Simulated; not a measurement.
**C₂H₄BrNO: a spread of methods and bases**

Aim: run C₂H₄BrNO under a spread of inputs, and see what each costs and gives.

Program: an electronic-structure code, Gaussian basis. Level of theory: the settings change from run to run. These are calculated values, not measurements.

## 1. The molecule

The geometry comes from an earlier relaxation with PBE0-D4 in a triple-zeta def2 set; it is a stationary point, not always the lowest conformer.

SMILES `C/N=C(/O)Br`, 9 atoms, charge 0, spin multiplicity 1.

Atoms are counted from 1 here; the program's logs count them from 0.

Bond lengths: C1–N2 1.438 Å, C1–H6 1.095 Å, C1–H7 1.089 Å, C1–H8 1.095 Å, N2–C3 1.242 Å, C3–O4 1.333 Å, C3–Br5 1.913 Å, O4–H9 0.969 Å. Angles: N2–C1–H6 111.4°, N2–C1–H7 109.1°, N2–C1–H8 111.4°, H6–C1–H7 108.5°, H6–C1–H8 107.8°, H7–C1–H8 108.5°, C1–N2–C3 122.7°, N2–C3–O4 124.5°, N2–C3–Br5 126.1°, O4–C3–Br5 109.4°, C3–O4–H9 105.9°.

## 2. revPBE0/def2-TZVPD

Options: D3(BJ) dispersion, the search for lower states set to light.

File in.yaml:

```yaml
crystal:
  periodic: [false, false, false]
  atoms:
    - {symbol: C, position_ang: [0.862529, 0.553591, 0.877572]}
    - {symbol: N, position_ang: [0.175879, -0.537011, 0.238969]}
    - {symbol: C, position_ang: [-0.642005, -0.369578, -0.680933]}
    - {symbol: O, position_ang: [-1.296850, -1.354076, -1.296276]}
    - {symbol: Br, position_ang: [-1.161728, 1.309281, -1.435786]}
    - {symbol: H, position_ang: [1.464150, 1.121936, 0.161189]}
    - {symbol: H, position_ang: [1.524048, 0.156272, 1.646563]}
    - {symbol: H, position_ang: [0.159363, 1.247684, 1.348723]}
    - {symbol: H, position_ang: [-0.996887, -2.174200, -0.877022]}
basis:
  gaussian: {orbitals: def2-TZVPD}
hamiltonian: {xc: {name: revPBE0}, dispersion: d3bj}
scf: {lower_state_search: light}
output: {forces: true}
```

Run with:

```bash
dft run in.yaml --threads 4 --pin off --events-out ev --progress --plain --max-ram 10444MiB
```

Log (excerpt; [...] marks lines left out):

```text
Functional definition: revPBE0
  name "revPBE0"
  cite "Zhang & Yang, Phys. Rev. Lett. 80, 890 (1998) doi:10.1103/PhysRevLett.80.890"
  cite "Adamo & Barone, J. Chem. Phys. 110, 6158 (1999) doi:10.1063/1.478522"
  cite "Perdew, Burke & Ernzerhof, Phys. Rev. Lett. 77, 3865 (1996) doi:10.1103/PhysRevLett.77.3865"
[...]
1387 factors; their error is unknown
[...]
mean field -75717.13586495 eV, -2782.5534201188 hartree, gradient 5.8e-5 eV, S^2 0.000000; 0 other end points of the search recorded, 0 dependent functions left out
[...]
reference -75717.13591909 eV, -2782.5534221083 hartree; 33, 33 occupied and 211, 211 virtual orbitals, 1387 factors
Total energy: -75717.56901916 eV, -2782.5693382424 hartree
Atom 0 at     0.862529     0.553591     0.877572 Å, force     0.071389     0.109566     0.067871 eV/Å
Atom 1 at     0.175879    -0.537011     0.238969 Å, force     0.071585    -0.128611     0.091856 eV/Å
Atom 2 at    -0.642005    -0.369578    -0.680933 Å, force    -0.008571     0.100074    -0.020333 eV/Å
Atom 3 at    -1.296850    -1.354076    -1.296276 Å, force    -0.095353    -0.177920    -0.085731 eV/Å
Atom 4 at    -1.161728     1.309281    -1.435786 Å, force    -0.027056     0.097181    -0.040465 eV/Å
Atom 5 at     1.464150     1.121936     0.161189 Å, force     0.001497     0.002222    -0.009458 eV/Å
Atom 6 at     1.524048     0.156272     1.646563 Å, force     0.006669    -0.008185     0.008297 eV/Å
Atom 7 at     0.159363     1.247684     1.348723 Å, force    -0.008816     0.003224     0.000506 eV/Å
Atom 8 at    -0.996887    -2.174200    -0.877022 Å, force    -0.011344     0.002449    -0.012544 eV/Å
Dipole moment:     0.144359    -0.096172     0.169475 e Å
```

Run time: 6 s. Hardware: 4 threads of Arm Neoverse V2, shared host; peak memory 0.74 GiB.

Largest force 0.219 eV/Å, dipole 1.16 D.

## 3. wB97X/6-31G*

This run has atoms shaken by 0.15 Å.

File in.yaml:

```yaml
crystal:
  periodic: [false, false, false]
  atoms:
    - {symbol: C, position_ang: [0.815965, 0.523657, 0.884199]}
    - {symbol: N, position_ang: [0.254135, -0.344114, 0.015823]}
    - {symbol: C, position_ang: [-0.685426, -0.458517, -0.736004]}
    - {symbol: O, position_ang: [-1.131694, -1.513308, -1.200916]}
    - {symbol: Br, position_ang: [-1.046696, 1.189291, -1.498688]}
    - {symbol: H, position_ang: [1.346425, 0.936423, -0.029535]}
    - {symbol: H, position_ang: [1.691792, 0.276031, 1.643827]}
    - {symbol: H, position_ang: [0.143234, 1.202351, 1.470591]}
    - {symbol: H, position_ang: [-0.998482, -2.532473, -1.104010]}
basis:
  gaussian: {orbitals: "6-31G*"}
hamiltonian: {xc: {name: wB97X}}
output: {forces: true}
```

The command is unchanged.

Log (excerpt; [...] marks lines left out):

```text
Functional definition: wB97X
  name "wB97X"
  cite "Chai & Head-Gordon, J. Chem. Phys. 128, 084106 (2008) doi:10.1063/1.2834918"
  cite "Becke, J. Chem. Phys. 107, 8554 (1997) doi:10.1063/1.475007"
[...]
  # The coefficients of nought are those of the uniform gas.
[...]
      + exact_x_lr(omega)
[...]
      + integral(e_c_pw_opposite_spin*poly(b97_u_opposite, 1, cos1, cos2, cos3, cos4))
1008 factors; integrals over basis functions are off by at most 1.0e-3 eV
228 factors; integrals over basis functions are off by at most 4.4e-6 eV
[...]
mean field -75709.89243511 eV, -2782.2872289821 hartree, gradient 5.3e-5 eV, S^2 0.000000; 0 other end points of the search recorded, 0 dependent functions left out
[...]
reference -75709.89241219 eV, -2782.2872281396 hartree; 33, 33 occupied and 70, 70 virtual orbitals, 1008 factors
Total energy: -75709.89241219 eV, -2782.2872281396 hartree
Atom 0 at     0.815965     0.523657     0.884199 Å, force     3.335672     3.152762    -0.170720 eV/Å
Atom 1 at     0.254135    -0.344114     0.015823 Å, force     0.162115    -6.093572     4.178928 eV/Å
Atom 2 at    -0.685426    -0.458517    -0.736004 Å, force     3.014878     2.752289     2.034869 eV/Å
Atom 3 at    -1.131694    -1.513308    -1.200916 Å, force    -4.102481    -6.437184    -4.417158 eV/Å
Atom 4 at    -1.046696     1.189291    -1.498688 Å, force    -2.176877     1.775050    -1.779397 eV/Å
Atom 5 at     1.346425     0.936423    -0.029535 Å, force     0.807619     2.320426     1.920952 eV/Å
Atom 6 at     1.691792     0.276031     1.643827 Å, force    -1.906671    -0.794315    -1.556058 eV/Å
Atom 7 at     0.143234     1.202351     1.470591 Å, force     0.235814    -0.156981    -0.997499 eV/Å
Atom 8 at    -0.998482    -2.532473    -1.104010 Å, force     0.629930     3.481524     0.786082 eV/Å
Dipole moment:     0.027750    -0.480655     0.133281 e Å
```

It took 3.5 s on 4 threads of Arm Neoverse V2, shared host; peak memory 0.28 GiB.

Largest force 8.819 eV/Å, dipole 2.40 D.

## 4. r2SCANh/aug-cc-pVTZ

This run has density fitting with def2-universal-jkfit, finite nuclei, D4 dispersion.

File in.yaml:

```yaml
crystal:
  periodic: [false, false, false]
  atoms:
    - {symbol: C, position_ang: [0.862529, 0.553591, 0.877572]}
    - {symbol: N, position_ang: [0.175879, -0.537011, 0.238969]}
    - {symbol: C, position_ang: [-0.642005, -0.369578, -0.680933]}
    - {symbol: O, position_ang: [-1.296850, -1.354076, -1.296276]}
    - {symbol: Br, position_ang: [-1.161728, 1.309281, -1.435786]}
    - {symbol: H, position_ang: [1.464150, 1.121936, 0.161189]}
    - {symbol: H, position_ang: [1.524048, 0.156272, 1.646563]}
    - {symbol: H, position_ang: [0.159363, 1.247684, 1.348723]}
    - {symbol: H, position_ang: [-0.996887, -2.174200, -0.877022]}
basis:
  gaussian: {orbitals: aug-cc-pVTZ, fitting: {mean_field: def2-universal-jkfit}, nuclear_model: gaussian}
hamiltonian: {xc: {name: r2SCANh}, dispersion: d4}
```

Same command.

Log (excerpt; [...] marks lines left out):

```text
Functional definition: r2SCANh
  name "r2SCANh"
  cite "Bursch, Neugebauer, Ehlert & Grimme, J. Chem. Phys. 156, 134105 (2022) doi:10.1063/5.0086040"
  cite "Furness, Kaplan, Ning, Perdew & Sun, J. Phys. Chem. Lett. 11, 8208 (2020) doi:10.1021/acs.jpclett.0c02405"
  cite "Furness, Kaplan, Ning, Perdew & Sun, J. Phys. Chem. Lett. 11, 9248 (2020) doi:10.1021/acs.jpclett.0c03077"
  parent r2scan
[...]
642 factors; integrals over basis functions are off by at most 9.0e-1 eV
[...]
mean field -75721.55857683 eV, -2782.7159517825 hartree, gradient 5.6e-5 eV, S^2 0.000000; 0 other end points of the search recorded, 0 dependent functions left out
reference -75721.55859474 eV, -2782.7159524409 hartree; 33, 33 occupied and 302, 302 virtual orbitals, 642 factors
Total energy: -75721.60828286 eV, -2782.7177784457 hartree
```

Wall time 9 s (4 threads of Arm Neoverse V2, shared host); peak memory 0.69 GiB.

## 5. BHLYP/STO-3G

Set apart from the defaults: a point charge of 0.50 e beside it, D3(BJ) with three-body dispersion.

Changes to in.yaml since step 4:

```diff
@@ -13,3 +13,3 @@
 basis:
-  gaussian: {orbitals: aug-cc-pVTZ, fitting: {mean_field: def2-universal-jkfit}, nuclear_model: gaussian}
-hamiltonian: {xc: {name: r2SCANh}, dispersion: d4}
+  gaussian: {orbitals: STO-3G, point_charges: [{charge: 0.50, position_ang: [5.635, 0.785, 0.675]}]}
+hamiltonian: {xc: {name: BHLYP}, dispersion: d3bjatm}
```

Same command.

Log:

```text
Functional definition: BHLYP
  name "BHLYP"
  cite "Becke, J. Chem. Phys. 98, 1372 (1993) doi:10.1063/1.464304"
  cite "Becke, Phys. Rev. A 38, 3098 (1988) doi:10.1103/PhysRevA.38.3098"
  cite "Lee, Yang & Parr, Phys. Rev. B 37, 785 (1988) doi:10.1103/PhysRevB.37.785"
  parameter a = 0.5
  exchange = (1 - a)*b88_x + a*exact_x
  correlation = lyp_c
523 factors; integrals over basis functions are off by at most 4.8e-5 eV
mean field evaluation 1: about -74878.5240 eV, gradient 3.2e1 eV
mean field evaluation 2: about -74878.0963 eV, gradient 3.9e1 eV
mean field evaluation 4: about -74881.8239 eV, gradient 1.4e0 eV
mean field evaluation 8: about -74881.9026 eV, gradient 1.3e-2 eV
mean field -74881.90261864 eV, -2751.8591644584 hartree, gradient 1.2e-5 eV, S^2 0.000000; 0 other end points of the search recorded, 0 dependent functions left out
reference -74881.90273858 eV, -2751.8591688662 hartree; 33, 33 occupied and 9, 9 virtual orbitals, 523 factors
Total energy: -74882.17468471 eV, -2751.8691627021 hartree
```

Run time: 0.4 s. Hardware: 4 threads of Arm Neoverse V2, shared host.

## 6. revPBE0/cc-pVDZ

Set apart from the defaults: density fitting with cc-pVTZ-jkfit, D3(BJ) dispersion, high accuracy.

Changes to in.yaml since step 5:

```diff
@@ -13,3 +13,5 @@
 basis:
-  gaussian: {orbitals: STO-3G, point_charges: [{charge: 0.50, position_ang: [5.635, 0.785, 0.675]}]}
-hamiltonian: {xc: {name: BHLYP}, dispersion: d3bjatm}
+  gaussian: {orbitals: cc-pVDZ, fitting: {mean_field: cc-pVTZ-jkfit}}
+hamiltonian: {xc: {name: revPBE0}, dispersion: d3bj}
+accuracy: high
+output: {forces: true}
```

Same command.

Log (excerpt; [...] marks lines left out):

```text
Functional definition: revPBE0
  name "revPBE0"
  cite "Zhang & Yang, Phys. Rev. Lett. 80, 890 (1998) doi:10.1103/PhysRevLett.80.890"
  cite "Adamo & Barone, J. Chem. Phys. 110, 6158 (1999) doi:10.1063/1.478522"
  cite "Perdew, Burke & Ernzerhof, Phys. Rev. Lett. 77, 3865 (1996) doi:10.1103/PhysRevLett.77.3865"
[...]
643 factors; integrals over basis functions are off by at most 9.9e-2 eV
[...]
mean field -75714.44850411 eV, -2782.4546614295 hartree, gradient 7.2e-8 eV, S^2 0.000000; 0 other end points of the search recorded, 0 dependent functions left out
[...]
reference -75714.44850695 eV, -2782.4546615339 hartree; 33, 33 occupied and 70, 70 virtual orbitals, 643 factors
Total energy: -75714.88160702 eV, -2782.4705776680 hartree
Atom 0 at     0.862529     0.553591     0.877572 Å, force    -0.077600    -0.076267    -0.076309 eV/Å
Atom 1 at     0.175879    -0.537011     0.238969 Å, force     0.438720    -0.306615     0.516010 eV/Å
Atom 2 at    -0.642005    -0.369578    -0.680933 Å, force    -0.247871     0.007890    -0.274229 eV/Å
Atom 3 at    -1.296850    -1.354076    -1.296276 Å, force    -0.292577    -0.034893    -0.318600 eV/Å
Atom 4 at    -1.161728     1.309281    -1.435786 Å, force    -0.098325     0.250318    -0.135641 eV/Å
Atom 5 at     1.464150     1.121936     0.161189 Å, force     0.160019     0.162766    -0.182697 eV/Å
Atom 6 at     1.524048     0.156272     1.646563 Å, force     0.190482    -0.101644     0.220217 eV/Å
Atom 7 at     0.159363     1.247684     1.348723 Å, force    -0.177545     0.195197     0.125153 eV/Å
Atom 8 at    -0.996887    -2.174200    -0.877022 Å, force     0.104696    -0.096753     0.126097 eV/Å
Dipole moment:     0.147968    -0.131116     0.177253 e Å
```

Wall time 2.2 s (4 threads of Arm Neoverse V2, shared host).

Largest force 0.743 eV/Å, dipole 1.28 D.

(Continued in part 2 of 2.)
